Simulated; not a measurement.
# CdAg: a two-dimensional strain map

The task, for CdAg: map the energy over biaxial and axial strain.

Program: an electronic-structure code. Level of theory: DFT PBEsol, scalar-relativistic, plane waves, PAW. These are calculated values, not measurements.

### 1 Starting point

It takes space group Pm-3m (No. 221, cubic). Conventional cell: a = 3.330 Å, b = 3.330 Å, c = 3.330 Å, α = 90.00°, β = 90.00°, γ = 90.00°. Around Cd (site symmetry m-3m) lie 8 Ag at 2.88 Å. Ag (site symmetry m-3m) is surrounded by 8 Cd at 2.88 Å.

Coordinates:

```cif
data_structure
_symmetry_space_group_name_H-M 'P 1'
_symmetry_Int_Tables_number 1
_cell_length_a 3.3300
_cell_length_b 3.3300
_cell_length_c 3.3300
_cell_angle_alpha 90.000
_cell_angle_beta 90.000
_cell_angle_gamma 90.000
_cell_volume 36.93
loop_
_atom_site_label
_atom_site_type_symbol
_atom_site_fract_x
_atom_site_fract_y
_atom_site_fract_z
_atom_site_occupancy
Cd1 Cd 0.50000 0.50000 0.50000 1
Ag1 Ag 0.00000 0.00000 0.00000 1
```

No relaxation comes first: the listed cell is the starting point.

### 2 The reference cell

The reference gives a free energy of -15706.4669 eV, pressure -1.83 GPa, largest force 0.000 eV/Å and gap on the mesh none (metal). It was computed beforehand with the settings of the runs below.

### 3 Setting up a two-dimensional strain map

The cell is strained by p along both x and y and by q along z, with fractional coordinates fixed.

### 4 At p = -0.050, q = -0.050

The input, input.yaml:

```yaml
crystal:
  lattice:
    - [3.1635, 0.0, 0.0]
    - [0.0, 3.1635, 0.0]
    - [0.0, 0.0, 3.1635]
  atoms:
    - { symbol: Cd, position: [0.5, 0.5, 0.5] }
    - { symbol: Ag, position: [0.0, 0.0, 0.0] }
basis:
  ecutwfc: 420
kpoints:
  mp_grid: { grid: [14, 14, 14] }
hamiltonian:
  xc: pbesol
scf:
  occupations: { method: gaussian, width: 0.15 }
output:
  forces: true
  stress: true
  eigenvalues: true
  write_density: true
  write_potential: true
  elf: true
  volumetric_format: npy
```

Command:

```bash
$ dft run input.yaml --threads 1 --pin off --max-ram 2560MiB --backend cpu --events-out ev --progress --plain --runs-dir out
```

What it wrote (excerpt; [...] marks lines left out):

```text
Warning: RAYON_NUM_THREADS=1 ignored (pool sized by the plan → 1); use --threads N
[...]
Pseudopotentials: kind: paw
Pseudopotential: Cd, paw, valence charge 20, recommended cutoff 420 eV (normal), Cd.paw
Pseudopotential: Ag, paw, valence charge 19, recommended cutoff 420 eV (normal), Ag.paw
Functional definition: PBEsol
[...]
Crystal: 2 atoms, lattice volume = 31.659 Å³
Basis set: ecut = 420 eV, 619 PW (Γ), exchange–correlation on 48×48×48 points (8 copies of the dense FFT grid, shifted against one another)
Bands: 24, of which v1, the nominal top of the filled ones, is band 20 counted from 1 (19 counted from 0)
Symmetry: 48 space group operations
Space group: Pm-3m (ITA 221), of the structure as read, at distance tolerance 3.2e-5 Å
[...]
SCF iter   6: F=-15706.239041 eV  HF=-15706.239041 eV  |F-HF|=3.85e-9  |Δ(HF+E_count)|=   1.22e-9  Δρ=5.66e-6  dr2=8.16e-9  ethr=2.56e-10  ⟨swp⟩=7.2  Hψ=14854  notcnv=0
[...]
SCF converged after 6 iterations
Free energy (F): -15706.239041 eV
[...]
E sigma→0 (E₀):  -15706.237349 eV
Entropy (-TS):   -0.003385 eV (-1.692 meV/atom)
Fermi energy:    20.293532 eV
[...]
--- Forces (eV/Å), atoms counted from 1 ---
  atom   1  Cd     0.00000000    -0.00000000    -0.00000000
  atom   2  Ag    -0.00000000     0.00000000     0.00000000
[...]
--- Stress (GPa, compression-positive) ---
       18.954722       0.000000       0.000000
        0.000000      18.954722       0.000000
        0.000000       0.000000      18.954722
  P = ⅓ Tr σ = 18.9547 GPa (189.547 kbar)
--- Band table (eV; the first three rows and the last of 120) ---
[... band rows left out ...]
[...]
```

It took 8.4 s on 1 thread of Arm Neoverse V1, shared host; peak memory 0.35 GiB.

Density in a lattice plane of the grid's cell (edges 3.16 and 3.16 Å, at 0.000 of the third edge), which holds Ag.

Ten even steps from ' ' (0.16 e/Å³) to '@' (21.12 e/Å³):
```
%%%%**++--..                          ..--++**%%
****++--::..                          ..::--++**
====--::..                              ..::--==
::::....                                  ....::
                                                
                                                
                                                
                                                
                                                
                                                
                                                
                                                
                                                
                                                
                                                
::::....                                  ....::
====--::..                              ..::--==
****++--::..                          ..::--++**
%%%%**++--..                          ..--++**%%
@@@@##++--::                          ::--++##@@
```
Columns run along the first of these edges and rows up along the second, over one cell in 24 and 20 even steps from the bottom left corner. Atoms in the plane (fractional): Ag at (0.00, 0.00).

ELF in the same plane.

Ten even steps from ' ' (0.19) to '@' (0.87):
```
@@%%%%**++==--..                  ..--==++**%%%%
%%####**++--::..                  ..::--++**####
****++++==--..                      ..--==++++**
++====--::..                          ..::--====
----::::..                              ..::::--
......                                      ....
                                                
                                                
                                                
                                                
                                                
                                                
                                                
......                                      ....
----::::..                              ..::::--
++====--::..                          ..::--====
****++++==--..                      ..--==++++**
%%####**++--::..                  ..::--++**####
@@%%%%**++==--..                  ..--==++**%%%%
@@@@%%##**==--..                  ..--==**##%%@@
```
Columns run along the first of these edges and rows up along the second, over one cell in 24 and 20 even steps from the bottom left corner. Atoms in the plane (fractional): Ag at (0.00, 0.00).

Both are smooth fields of the valence electrons: close to the nuclei they are not physical.

### 5 Point p = -0.050, q = 0.000

Changes to input.yaml since step 4:

```diff
@@ -4,3 +4,3 @@
     - [0.0, 3.1635, 0.0]
-    - [0.0, 0.0, 3.1635]
+    - [0.0, 0.0, 3.33]
   atoms:
@@ -20,5 +20 @@
   eigenvalues: true
-  write_density: true
-  write_potential: true
-  elf: true
-  volumetric_format: npy
```

Command:

```bash
$ dft run input.yaml --threads 1 --pin off --max-ram 2560MiB --backend cpu --events-out ev --progress --plain --runs-dir out
```

What it wrote (excerpt; [...] marks lines left out):

```text
Warning: RAYON_NUM_THREADS=1 ignored (pool sized by the plan → 1); use --threads N
[...]
[... 4 set-up lines as earlier in the session ...]
[...]
Crystal: 2 atoms, lattice volume = 33.326 Å³
[...]
Entropy (-TS):   -0.004966 eV (-2.483 meV/atom)
Fermi energy:    18.983187 eV
[...]
--- Forces (eV/Å), atoms counted from 1 ---
  atom   1  Cd     0.00000000    -0.00000000     0.00000000
  atom   2  Ag    -0.00000000    -0.00000000     0.00000000
[...]
--- Stress (GPa, compression-positive) ---
       10.136458       0.000000       0.000000
        0.000000      10.136458       0.000000
        0.000000       0.000000      10.354323
  P = ⅓ Tr σ = 10.2091 GPa (102.091 kbar)
--- Band table (eV; the first three rows and the last of 288) ---
[... band rows left out ...]
[...]
```

It took 13 s on 1 thread of Arm Neoverse V1, shared host; peak memory 0.44 GiB.

### 6 At p = -0.050, q = 0.050

Changes to input.yaml since step 5:

```diff
@@ -4,3 +4,3 @@
     - [0.0, 3.1635, 0.0]
-    - [0.0, 0.0, 3.33]
+    - [0.0, 0.0, 3.4965]
   atoms:
```

Command:

```bash
$ dft run input.yaml --threads 1 --pin off --max-ram 2560MiB --backend cpu --events-out ev --progress --plain --runs-dir out
```

What it wrote (excerpt; [...] marks lines left out):

```text
[...]
SCF converged after 6 iterations
Free energy (F): -15706.458067 eV
[...]
E sigma→0 (E₀):  -15706.455954 eV
Entropy (-TS):   -0.004226 eV (-2.113 meV/atom)
Fermi energy:    17.832505 eV
[...]
--- Forces (eV/Å), atoms counted from 1 ---
  atom   1  Cd     0.00000000    -0.00000000     0.00000000
  atom   2  Ag    -0.00000000    -0.00000000     0.00000000
[...]
--- Stress (GPa, compression-positive) ---
        3.844044       0.000000       0.000000
        0.000000       3.844044       0.000000
        0.000000       0.000000       3.463294
  P = ⅓ Tr σ = 3.7171 GPa (37.171 kbar)
--- Band table (eV; the first three rows and the last of 288) ---
  k-point 0: bands = ["-85.0178", "-74.6889", "-46.0970", "-46.0928", "-46.0928", "-38.2012", "-38.1674", "-38.1674", "8.1725", "8.2431", "8.5830", "9.0109", "9.0109", "9.1874", "12.3329", "12.5779", "13.4574", "13.4574", "13.5370", "21.1281", "23.8967", "23.8967", "26.5997", "29.7573"]
[...]
```

It took 13 s on 1 thread of Arm Neoverse V1, shared host; peak memory 0.45 GiB.

### 7 Point p = 0.000, q = -0.050

Changes to input.yaml since step 6:

```diff
@@ -2,5 +2,5 @@
   lattice:
-    - [3.1635, 0.0, 0.0]
-    - [0.0, 3.1635, 0.0]
-    - [0.0, 0.0, 3.4965]
+    - [3.33, 0.0, 0.0]
+    - [0.0, 3.33, 0.0]
+    - [0.0, 0.0, 3.1635]
   atoms:
```

Command:

```bash
$ dft run input.yaml --threads 1 --pin off --max-ram 2560MiB --backend cpu --events-out ev --progress --plain --runs-dir out
```

What it wrote (excerpt; [...] marks lines left out):

```text
[...]
SCF converged after 6 iterations
Free energy (F): -15706.456807 eV
[...]
E sigma→0 (E₀):  -15706.454227 eV
Entropy (-TS):   -0.005160 eV (-2.580 meV/atom)
Fermi energy:    17.783665 eV
[...]
--- Forces (eV/Å), atoms counted from 1 ---
  atom   1  Cd     0.00000000    -0.00000000    -0.00000000
  atom   2  Ag     0.00000000     0.00000000     0.00000000
[...]
--- Stress (GPa, compression-positive) ---
        3.112190      -0.000000      -0.000000
       -0.000000       3.112190      -0.000000
       -0.000000      -0.000000       4.019995
  P = ⅓ Tr σ = 3.4148 GPa (34.148 kbar)
--- Band table (eV; the first three rows and the last of 288) ---
  k-point 0: bands = ["-85.0647", "-74.7451", "-46.1428", "-46.1428", "-46.1401", "-38.2424", "-38.2424", "-38.2234", "8.1495", "8.2103", "8.5416", "8.9362", "9.0453", "9.0453", "12.3526", "12.5111", "13.3835", "13.4294", "13.4294", "22.3677", "22.3677", "23.8622", "27.6461", "28.5134"]
[...]
```

Run time: 12 s. Hardware: 1 thread of Arm Neoverse V1, shared host; peak memory 0.45 GiB.

### 8 Point p = 0.000, q = 0.050

Changes to input.yaml since step 7:

```diff
@@ -4,3 +4,3 @@
     - [0.0, 3.33, 0.0]
-    - [0.0, 0.0, 3.1635]
+    - [0.0, 0.0, 3.4965]
   atoms:
```

Command:

```bash
$ dft run input.yaml --threads 1 --pin off --max-ram 2560MiB --backend cpu --events-out ev --progress --plain --runs-dir out
```

What it wrote (excerpt; [...] marks lines left out):

```text
[...]
SCF converged after 6 iterations
Free energy (F): -15706.424943 eV
[...]
E sigma→0 (E₀):  -15706.422382 eV
Entropy (-TS):   -0.005120 eV (-2.560 meV/atom)
Fermi energy:    15.614139 eV
[...]
--- Forces (eV/Å), atoms counted from 1 ---
  atom   1  Cd     0.00000000    -0.00000000    -0.00000000
  atom   2  Ag    -0.00000000     0.00000000     0.00000000
[...]
--- Stress (GPa, compression-positive) ---
       -5.586217      -0.000000      -0.000000
       -0.000000      -5.586217      -0.000000
       -0.000000      -0.000000      -5.163720
  P = ⅓ Tr σ = -5.4454 GPa (-54.454 kbar)
--- Band table (eV; the first three rows and the last of 288) ---
  k-point 0: bands = ["-87.0499", "-76.6170", "-48.1273", "-48.1273", "-48.1272", "-40.1172", "-40.1057", "-40.1057", "6.3999", "6.4440", "7.0349", "7.0349", "7.1025", "7.1472", "10.5523", "10.6535", "11.4245", "11.4245", "11.4643", "19.6519", "20.9313", "20.9313", "24.2258", "26.0722"]
[...]
```

Run time: 13 s. Hardware: 1 thread of Arm Neoverse V1, shared host; peak memory 0.46 GiB.

### 9 At p = 0.050, q = -0.050

Changes to input.yaml since step 8:

```diff
@@ -2,5 +2,5 @@
   lattice:
-    - [3.33, 0.0, 0.0]
-    - [0.0, 3.33, 0.0]
-    - [0.0, 0.0, 3.4965]
+    - [3.4965, 0.0, 0.0]
+    - [0.0, 3.4965, 0.0]
+    - [0.0, 0.0, 3.1635]
   atoms:
```

Command:

```bash
$ dft run input.yaml --threads 1 --pin off --max-ram 2560MiB --backend cpu --events-out ev --progress --plain --runs-dir out
```

What it wrote (excerpt; [...] marks lines left out):

```text
[...]
SCF converged after 6 iterations
Free energy (F): -15706.419787 eV
[...]
E sigma→0 (E₀):  -15706.416365 eV
Entropy (-TS):   -0.006844 eV (-3.422 meV/atom)
Fermi energy:    15.649591 eV
[...]
--- Forces (eV/Å), atoms counted from 1 ---
  atom   1  Cd     0.00000000    -0.00000000     0.00000000
  atom   2  Ag     0.00000000    -0.00000000     0.00000000
[...]
--- Stress (GPa, compression-positive) ---
       -5.418905       0.000000       0.000000
        0.000000      -5.418905       0.000000
        0.000000       0.000000      -4.599131
  P = ⅓ Tr σ = -5.1456 GPa (-51.456 kbar)
--- Band table (eV; the first three rows and the last of 288) ---
  k-point 0: bands = ["-87.0095", "-76.5712", "-48.0864", "-48.0864", "-48.0855", "-40.0713", "-40.0713", "-40.0446", "6.3745", "6.5092", "6.9989", "7.1656", "7.1656", "7.1822", "10.4898", "10.7515", "11.4335", "11.5331", "11.5331", "19.6832", "19.6832", "22.4610", "23.9012", "25.3633"]
[...]
```

Run time: 13 s. Hardware: 1 thread of Arm Neoverse V1, shared host; peak memory 0.46 GiB.

### 10 p = 0.050, q = 0.000

Changes to input.yaml since step 9:

```diff
@@ -4,3 +4,3 @@
     - [0.0, 3.4965, 0.0]
-    - [0.0, 0.0, 3.1635]
+    - [0.0, 0.0, 3.33]
   atoms:
```

Command:

```bash
$ dft run input.yaml --threads 1 --pin off --max-ram 2560MiB --backend cpu --events-out ev --progress --plain --runs-dir out
```

What it wrote (excerpt; [...] marks lines left out):

```text
[...]
SCF converged after 6 iterations
Free energy (F): -15706.339349 eV
[...]
E sigma→0 (E₀):  -15706.336336 eV
Entropy (-TS):   -0.006027 eV (-3.013 meV/atom)
Fermi energy:    14.641856 eV
[...]
--- Forces (eV/Å), atoms counted from 1 ---
  atom   1  Cd     0.00000000     0.00000000     0.00000000
  atom   2  Ag    -0.00000000    -0.00000000     0.00000000
[...]
--- Stress (GPa, compression-positive) ---
       -8.206481       0.000000       0.000000
        0.000000      -8.206481       0.000000
        0.000000       0.000000      -7.930953
  P = ⅓ Tr σ = -8.1146 GPa (-81.146 kbar)
--- Band table (eV; the first three rows and the last of 288) ---
  k-point 0: bands = ["-87.9525", "-77.4603", "-49.0305", "-49.0305", "-49.0301", "-40.9582", "-40.9582", "-40.9460", "5.5800", "5.6341", "6.1211", "6.1875", "6.1875", "6.5244", "9.7290", "9.8324", "10.5205", "10.5656", "10.5656", "19.0106", "19.0106", "20.2917", "22.8182", "24.4002"]
[...]
```

Run time: 13 s. Hardware: 1 thread of Arm Neoverse V1, shared host; peak memory 0.47 GiB.

### 11 p = 0.050, q = 0.050

Changes to input.yaml since step 10:

```diff
@@ -4,3 +4,3 @@
     - [0.0, 3.4965, 0.0]
-    - [0.0, 0.0, 3.33]
+    - [0.0, 0.0, 3.4965]
   atoms:
@@ -20 +20,5 @@
   eigenvalues: true
+  write_density: true
+  write_potential: true
+  elf: true
+  volumetric_format: npy
```

Command:

```bash
$ dft run input.yaml --threads 1 --pin off --max-ram 2560MiB --backend cpu --events-out ev --progress --plain --runs-dir out
```

What it wrote (excerpt; [...] marks lines left out):

```text
[...]
SCF converged after 7 iterations
Free energy (F): -15706.223319 eV
[...]
E sigma→0 (E₀):  -15706.219537 eV
Entropy (-TS):   -0.007562 eV (-3.781 meV/atom)
Fermi energy:    13.740202 eV
[...]
--- Forces (eV/Å), atoms counted from 1 ---
  atom   1  Cd     0.00000000     0.00000000    -0.00000000
  atom   2  Ag    -0.00000000    -0.00000000     0.00000000
[...]
--- Stress (GPa, compression-positive) ---
      -10.027292      -0.000000       0.000000
       -0.000000     -10.027292      -0.000000
        0.000000       0.000000     -10.027292
  P = ⅓ Tr σ = -10.0273 GPa (-100.273 kbar)
--- Band table (eV; the first three rows and the last of 120) ---
  k-point 0: bands = ["-88.8132", "-78.2613", "-49.8919", "-49.8919", "-49.8919", "-41.7573", "-41.7573", "-41.7573", "4.8263", "4.8263", "5.3091", "5.3091", "5.3091", "5.9356", "9.0073", "9.0073", "9.7051", "9.7051", "9.7051", "18.4068", "18.4068", "18.4068", "21.5761", "23.5324"]
[...]
```

It took 8.6 s on 1 thread of Arm Neoverse V1, shared host; peak memory 0.37 GiB.

Density in a lattice plane of the grid's cell (edges 3.50 and 3.50 Å, at 0.000 of the third edge), which holds Ag.

Ten even steps from ' ' (0.09 e/Å³) to '@' (21.11 e/Å³):
```
%%%%**==::..                          ..::==**%%
**++==--..                              ..--==++
----::....                              ....::--
......                                      ....
                                                
                                                
                                                
                                                
                                                
                                                
                                                
                                                
                                                
                                                
                                                
......                                      ....
----::....                              ....::--
**++==--..                              ..--==++
%%%%**==::..                          ..::==**%%
@@@@##++::..                          ..::++##@@
```
Columns run along the first of these edges and rows up along the second, over one cell in 24 and 20 even steps from the bottom left corner. Atoms in the plane (fractional): Ag at (0.00, 0.00).

ELF in the same plane.

Ten even steps from ' ' (0.16) to '@' (0.87):
```
@@%%##**++==::..                  ..::==++**##%%
####**++==--::..                  ..::--==++**##
****++==--::..                      ..::--==++**
======--::..                          ..::--====
::::::....                              ....::::
....                                          ..
                                                
                                                
                                                
                                                
                                                
                                                
                                                
....                                          ..
::::::....                              ....::::
======--::..                          ..::--====
****++==--::..                      ..::--==++**
####**++==--::..                  ..::--==++**##
@@%%##**++==::..                  ..::==++**##%%
@@@@%%##++==::..                  ..::==++##%%@@
```
Columns run along the first of these edges and rows up along the second, over one cell in 24 and 20 even steps from the bottom left corner. Atoms in the plane (fractional): Ag at (0.00, 0.00).

Both are smooth fields of the valence electrons: close to the nuclei they are not physical.

### 12 Point p = -0.050, q = -0.025

Changes to input.yaml since step 11:

```diff
@@ -2,5 +2,5 @@
   lattice:
-    - [3.4965, 0.0, 0.0]
-    - [0.0, 3.4965, 0.0]
-    - [0.0, 0.0, 3.4965]
+    - [3.1635, 0.0, 0.0]
+    - [0.0, 3.1635, 0.0]
+    - [0.0, 0.0, 3.24675]
   atoms:
@@ -20,5 +20 @@
   eigenvalues: true
-  write_density: true
-  write_potential: true
-  elf: true
-  volumetric_format: npy
```

Command:

```bash
$ dft run input.yaml --threads 1 --pin off --max-ram 2560MiB --backend cpu --events-out ev --progress --plain --runs-dir out
```

What it wrote (excerpt; [...] marks lines left out):

```text
Warning: RAYON_NUM_THREADS=1 ignored (pool sized by the plan → 1); use --threads N
[...]
[... 4 set-up lines as earlier in the session ...]
[...]
Crystal: 2 atoms, lattice volume = 32.493 Å³
[...]
Entropy (-TS):   -0.004380 eV (-2.190 meV/atom)
Fermi energy:    19.622708 eV
[...]
--- Forces (eV/Å), atoms counted from 1 ---
  atom   1  Cd     0.00000000    -0.00000000     0.00000000
  atom   2  Ag    -0.00000000    -0.00000000     0.00000000
[...]
--- Stress (GPa, compression-positive) ---
       14.310323       0.000000       0.000000
        0.000000      14.310323       0.000000
        0.000000       0.000000      14.086686
  P = ⅓ Tr σ = 14.2358 GPa (142.358 kbar)
--- Band table (eV; the first three rows and the last of 288) ---
[... band rows left out ...]
[...]
```

Run time: 12 s. Hardware: 1 thread of Arm Neoverse V1, shared host; peak memory 0.44 GiB.

(Part 1 of 3 ends here.)
